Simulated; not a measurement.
**Pd: energies, forces and stress near the listed structure**

How do energy, forces, pressure and gap of Pd change under random distortions, further strains and shifts, swapped elements, distortions that keep the symmetry? Each case is one self-consistent run.

Computed with an electronic-structure code (DFT PBE, scalar-relativistic, plane waves, PAW, unless a step's input says otherwise).

**1. The starting structure**

The structure is cubic, space group Im-3m (No. 229). The conventional cell has a = 3.145 Å, b = 3.145 Å, c = 3.145 Å, α = 90.00°, β = 90.00°, γ = 90.00°. Pd (site symmetry m-3m) has 8 Pd at 2.72 Å as nearest neighbours.

Coordinates:

```cif
data_structure
_symmetry_space_group_name_H-M 'P 1'
_symmetry_Int_Tables_number 1
_cell_length_a 2.7233
_cell_length_b 2.7233
_cell_length_c 2.7233
_cell_angle_alpha 109.471
_cell_angle_beta 109.471
_cell_angle_gamma 109.471
_cell_volume 15.55
loop_
_atom_site_label
_atom_site_type_symbol
_atom_site_fract_x
_atom_site_fract_y
_atom_site_fract_z
_atom_site_occupancy
Pd1 Pd 0.00000 0.00000 0.00000 1
```

The structure comes from the Materials Project (structure only).

**2. A random distortion, cell strained**

The change: strain xx, yy, zz, yz, xz, xy = -3.0, -0.8, -4.1, -0.2, -2.8, +3.0 %.

File input.yaml:

```yaml
crystal:
  lattice:
    - [-1.5225025835, 1.5099872268, 1.5495458167]
    - [1.4329769034, -1.5158990033, 1.4659319132]
    - [1.6168394435, 1.6102358633, -1.5554575933]
  atoms:
    - { symbol: Pd, position: [0.0, 0.0, 0.0] }
basis:
  ecutwfc: 420
kpoints:
  mp_grid: { grid: [16, 18, 16] }
hamiltonian:
  xc: pbe
scf:
  occupations: { method: gaussian, width: 0.1 }
output:
  forces: true
  stress: true
  eigenvalues: true
```

Launch:

```bash
> dft run input.yaml --threads 1 --pin off --max-ram 1331MiB --backend cpu --events-out ev --progress --plain --runs-dir out
```

The program printed, cut to the lines that bear on the results:

```text
Warning: RAYON_NUM_THREADS=1 ignored (pool sized by the plan → 1); use --threads N
[...]
Pseudopotentials: kind: paw
Pseudopotential: Pd, paw, valence charge 18, recommended cutoff 420 eV (normal), Pd.paw
Functional definition: PBE
[...]
Crystal: 1 atoms, lattice volume = 14.322 Å³
Basis set: ecut = 420 eV, 287 PW (Γ), exchange–correlation on 36×36×40 points (8 copies of the dense FFT grid, shifted against one another)
Bands: 13, of which v1, the nominal top of the filled ones, is band 9 counted from 1 (8 counted from 0)
Symmetry: 2 space group operations
Space group: P-1 (ITA 2), of the structure as read, at distance tolerance 2.4e-5 Å
k-points: 2308 of 4608
[...]
SCF iter   1: F=—  HF=-6972.716025 eV  |F-HF|=—  |Δ(HF+E_count)|=         —  Δρ=6.87e-3  dr2=3.45e-3  ethr=1.77e-3  ⟨swp⟩=5.0  Hψ=174548  notcnv=0
[...]
SCF iter   6: F=-6972.715303 eV  HF=-6972.715303 eV  |F-HF|=3.55e-11  |Δ(HF+E_count)|=   1.31e-8  Δρ=2.13e-6  dr2=1.31e-10  ethr=2.02e-10  ⟨swp⟩=2.1  Hψ=95779  notcnv=0
[...]
SCF converged after 6 iterations
Free energy (F): -6972.715303 eV
[...]
E sigma→0 (E₀):  -6972.712247 eV
Entropy (-TS):   -0.006113 eV (-6.113 meV/atom)
Fermi energy:    20.603015 eV
[...]
--- Forces (eV/Å), atoms counted from 1 ---
  atom   1  Pd     0.00000000     0.00000000     0.00000000
[...]
--- Stress (GPa, compression-positive) ---
       16.254839      -8.552239       7.652782
       -8.552240      17.748462      -2.038840
        7.652782      -2.038839      16.554185
  P = ⅓ Tr σ = 16.8525 GPa (168.525 kbar)
--- Band table (eV; the first three rows and the last of 2308) ---
  k-point 0: bands = ["-63.5610", "-29.0356", "-29.0274", "-29.0219", "13.2511", "16.9403", "17.4412", "18.0450", "19.5326", "19.7927", "38.9816", "39.7850", "40.7250"]
[...]
```

Run time: 49 s. Hardware: 1 thread of an x86-64 CPU, shared host; peak memory 0.7 GiB.

**3. Random moves and strain, cell strained**

What differs from the listed cell: strain xx, yy, zz, yz, xz, xy = -0.8, -1.5, -1.4, +1.0, -0.8, +1.0 %.

File input.yaml:

```yaml
crystal:
  lattice:
    - [-1.5553789793, 1.5492942518, 1.5788531346]
    - [1.531071515, -1.5179744143, 1.5232258328]
    - [1.5868245992, 1.5494200343, -1.5475332971]
  atoms:
    - { symbol: Pd, position: [0.0, 0.0, 0.0] }
basis:
  ecutwfc: 420
kpoints:
  mp_grid: { grid: [16, 16, 16] }
hamiltonian:
  xc: pbe
scf:
  occupations: { method: gaussian, width: 0.1 }
output:
  forces: true
  stress: true
  eigenvalues: true
```

Launch:

```bash
> dft run input.yaml --threads 1 --pin off --max-ram 1331MiB --backend cpu --events-out ev --progress --plain --runs-dir out
```

The program printed, cut to the lines that bear on the results:

```text
Warning: RAYON_NUM_THREADS=1 ignored (pool sized by the plan → 1); use --threads N
[...]
[... 3 set-up lines as earlier in the session ...]
[...]
Crystal: 1 atoms, lattice volume = 14.981 Å³
Basis set: ecut = 420 eV, 321 PW (Γ), exchange–correlation on 40×36×40 points (8 copies of the dense FFT grid, shifted against one another)
Bands: 13, of which v1, the nominal top of the filled ones, is band 9 counted from 1 (8 counted from 0)
[... 1 set-up line as earlier in the session ...]
Space group: P-1 (ITA 2), of the structure as read, at distance tolerance 2.5e-5 Å
k-points: 2052 of 4096
[...]
SCF iter   1: F=—  HF=-6972.793655 eV  |F-HF|=—  |Δ(HF+E_count)|=         —  Δρ=6.65e-3  dr2=3.34e-3  ethr=1.77e-3  ⟨swp⟩=5.0  Hψ=154282  notcnv=0
[...]
SCF iter   6: F=-6972.793013 eV  HF=-6972.793013 eV  |F-HF|=9.82e-11  |Δ(HF+E_count)|=   2.77e-8  Δρ=2.46e-6  dr2=2.93e-10  ethr=6.57e-11  ⟨swp⟩=1.8  Hψ=83937  notcnv=0
[...]
SCF converged after 6 iterations
Free energy (F): -6972.793013 eV
[...]
E sigma→0 (E₀):  -6972.789547 eV
Entropy (-TS):   -0.006932 eV (-6.932 meV/atom)
Fermi energy:    19.425892 eV
[...]
--- Forces (eV/Å), atoms counted from 1 ---
  atom   1  Pd     0.00000000     0.00000000     0.00000000
[...]
--- Stress (GPa, compression-positive) ---
        5.921649      -2.296575       1.869816
       -2.296575       5.739417      -2.262352
        1.869816      -2.262352       5.783324
  P = ⅓ Tr σ = 5.8148 GPa (58.148 kbar)
--- Band table (eV; the first three rows and the last of 2052) ---
  k-point 0: bands = ["-64.6191", "-30.1348", "-30.1258", "-30.1242", "12.3835", "16.2847", "16.6139", "16.6459", "18.4582", "18.5035", "38.2060", "38.6652", "38.7754"]
[...]
```

It took 44 s on 1 thread of an x86-64 CPU, shared host; peak memory 0.67 GiB.

**4. A change within the space group**

Against the listed cell: strain xx, yy, zz, yz, xz, xy = -3.6, -3.6, -3.6, +0.0, +0.0, +0.0 %.

File input.yaml:

```yaml
crystal:
  lattice:
    - [-1.5151757541, 1.5151757541, 1.5151757541]
    - [1.5151757541, -1.5151757541, 1.5151757541]
    - [1.5151757541, 1.5151757541, -1.5151757541]
  atoms:
    - { symbol: Pd, position: [0.0, 0.0, 0.0] }
basis:
  ecutwfc: 420
kpoints:
  mp_grid: { grid: [18, 18, 18] }
hamiltonian:
  xc: pbe
scf:
  occupations: { method: gaussian, width: 0.1 }
output:
  forces: true
  stress: true
  eigenvalues: true
```

Launch:

```bash
> dft run input.yaml --threads 1 --pin off --max-ram 1331MiB --backend cpu --events-out ev --progress --plain --runs-dir out
```

The program printed, cut to the lines that bear on the results:

```text
Warning: RAYON_NUM_THREADS=1 ignored (pool sized by the plan → 1); use --threads N
[...]
[... 3 set-up lines as earlier in the session ...]
[...]
Crystal: 1 atoms, lattice volume = 13.914 Å³
Basis set: ecut = 420 eV, 249 PW (Γ), exchange–correlation on 36×36×36 points (8 copies of the dense FFT grid, shifted against one another)
Bands: 13, of which v1, the nominal top of the filled ones, is band 9 counted from 1 (8 counted from 0)
Symmetry: 48 space group operations
Space group: Im-3m (ITA 229), of the structure as read, at distance tolerance 2.4e-5 Å
k-points: 195 of 5832
[...]
SCF iter   1: F=—  HF=-6972.713769 eV  |F-HF|=—  |Δ(HF+E_count)|=         —  Δρ=6.62e-3  dr2=2.54e-3  ethr=1.77e-3  ⟨swp⟩=5.0  Hψ=14568  notcnv=0
[...]
SCF iter   6: F=-6972.713302 eV  HF=-6972.713302 eV  |F-HF|=8.91e-11  |Δ(HF+E_count)|=   4.16e-8  Δρ=2.59e-6  dr2=1.93e-10  ethr=2.51e-10  ⟨swp⟩=1.5  Hψ=7998  notcnv=0
[...]
SCF converged after 6 iterations
Free energy (F): -6972.713302 eV
[...]
E sigma→0 (E₀):  -6972.710544 eV
Entropy (-TS):   -0.005516 eV (-5.516 meV/atom)
Fermi energy:    21.429925 eV
[...]
--- Forces (eV/Å), atoms counted from 1 ---
  atom   1  Pd     0.00000000    -0.00000000     0.00000000
[...]
--- Stress (GPa, compression-positive) ---
       22.745319       0.000000      -0.000000
        0.000000      22.745319       0.000000
        0.000000       0.000000      22.745319
  P = ⅓ Tr σ = 22.7453 GPa (227.453 kbar)
--- Band table (eV; the first three rows and the last of 195) ---
  k-point 0: bands = ["-62.8536", "-28.3015", "-28.3015", "-28.3015", "13.8243", "18.1724", "18.1724", "18.1724", "20.3514", "20.3514", "40.6926", "40.6926", "40.6926"]
[...]
```

Run time: 4.2 s. Hardware: 1 thread of an x86-64 CPU, shared host; peak memory 0.32 GiB.

**5. Substitution of an element, cell strained: Pd → Zr, first probe**

The change: Zr takes all sites of Pd, and lengths are scaled by 1.155 as a first guess of the size; strain xx, yy, zz, yz, xz, xy = +2.3, +2.3, +2.3, +0.0, +0.0, +0.0 %.

File input.yaml:

```yaml
crystal:
  lattice:
    - [-1.858606627, 1.858606627, 1.858606627]
    - [1.858606627, -1.858606627, 1.858606627]
    - [1.858606627, 1.858606627, -1.858606627]
  atoms:
    - { symbol: Zr, position: [0.0, 0.0, 0.0] }
basis:
  ecutwfc: 420
kpoints:
  mp_grid: { grid: [6, 6, 6] }
hamiltonian:
  xc: pbe
scf:
  occupations: { method: gaussian, width: 0.1 }
output:
  forces: true
  stress: true
  eigenvalues: true
```

Launch:

```bash
> dft run input.yaml --threads 1 --pin off --max-ram 1331MiB --backend cpu --events-out ev --progress --plain --runs-dir out
```

The program printed, cut to the lines that bear on the results:

```text
[...]
SCF converged after 6 iterations
Free energy (F): -4183.656302 eV
[...]
E sigma→0 (E₀):  -4183.650975 eV
Entropy (-TS):   -0.010654 eV (-10.654 meV/atom)
Fermi energy:    12.262067 eV
[...]
--- Forces (eV/Å), atoms counted from 1 ---
  atom   1  Zr    -0.00000000    -0.00000000    -0.00000000
[...]
--- Stress (GPa, compression-positive) ---
       -8.986791      -0.000000       0.000000
       -0.000000      -8.986791       0.000000
        0.000000       0.000000      -8.986791
  P = ⅓ Tr σ = -8.9868 GPa (-89.868 kbar)
--- Band table (eV; the first three rows and the last of 16) ---
  k-point 0: bands = ["-36.4953", "-14.1290", "-14.1290", "-14.1290", "7.0292", "13.2712", "13.2712", "13.2712", "15.4818", "15.4818"]
[...]
```

It took 1.3 s on 1 thread of an x86-64 CPU, shared host; peak memory 0.29 GiB.

**6. One element swapped, cell strained: Pd → Zr**

Changes to input.yaml since step 5:

```diff
@@ -10,3 +10,3 @@
 kpoints:
-  mp_grid: { grid: [6, 6, 6] }
+  mp_grid: { grid: [16, 16, 16] }
 hamiltonian:
```

Launch:

```bash
> dft run input.yaml --threads 1 --pin off --max-ram 1331MiB --backend cpu --events-out ev --progress --plain --runs-dir out
```

The program printed, cut to the lines that bear on the results:

```text
Warning: RAYON_NUM_THREADS=1 ignored (pool sized by the plan → 1); use --threads N
[...]
[... 1 set-up line as earlier in the session ...]
Pseudopotential: Zr, paw, valence charge 12, recommended cutoff 420 eV (normal), Zr.paw
[... 1 set-up line as earlier in the session ...]
[...]
Crystal: 1 atoms, lattice volume = 25.682 Å³
Basis set: ecut = 420 eV, 531 PW (Γ), exchange–correlation on 48×48×48 points (8 copies of the dense FFT grid, shifted against one another)
Bands: 10, of which v1, the nominal top of the filled ones, is band 6 counted from 1 (5 counted from 0)
[... 1 set-up line as earlier in the session ...]
Space group: Im-3m (ITA 229), of the structure as read, at distance tolerance 3.0e-5 Å
k-points: 145 of 4096
[...]
SCF iter   1: F=—  HF=-4183.674615 eV  |F-HF|=—  |Δ(HF+E_count)|=         —  Δρ=2.46e-3  dr2=1.49e-3  ethr=1.77e-3  ⟨swp⟩=5.1  Hψ=8129  notcnv=0
[...]
SCF iter   6: F=-4183.673753 eV  HF=-4183.673753 eV  |F-HF|=5.28e-11  |Δ(HF+E_count)|=   8.96e-9  Δρ=2.08e-6  dr2=6.27e-10  ethr=8.08e-11  ⟨swp⟩=2.2  Hψ=4563  notcnv=0
[...]
SCF converged after 6 iterations
Free energy (F): -4183.673753 eV
[...]
E sigma→0 (E₀):  -4183.668607 eV
Entropy (-TS):   -0.010293 eV (-10.293 meV/atom)
Fermi energy:    12.219300 eV
[...]
--- Forces (eV/Å), atoms counted from 1 ---
  atom   1  Zr    -0.00000000     0.00000000    -0.00000000
[...]
--- Stress (GPa, compression-positive) ---
       -8.593293       0.000000       0.000000
        0.000000      -8.593293      -0.000000
        0.000000       0.000000      -8.593293
  P = ⅓ Tr σ = -8.5933 GPa (-85.933 kbar)
--- Band table (eV; the first three rows and the last of 145) ---
  k-point 0: bands = ["-36.4964", "-14.1297", "-14.1297", "-14.1297", "7.0276", "13.2697", "13.2697", "13.2697", "15.4838", "15.4838"]
[...]
```

Wall time 4.3 s (1 thread of an x86-64 CPU, shared host); peak memory 0.35 GiB.

[end of part 1 of 2]
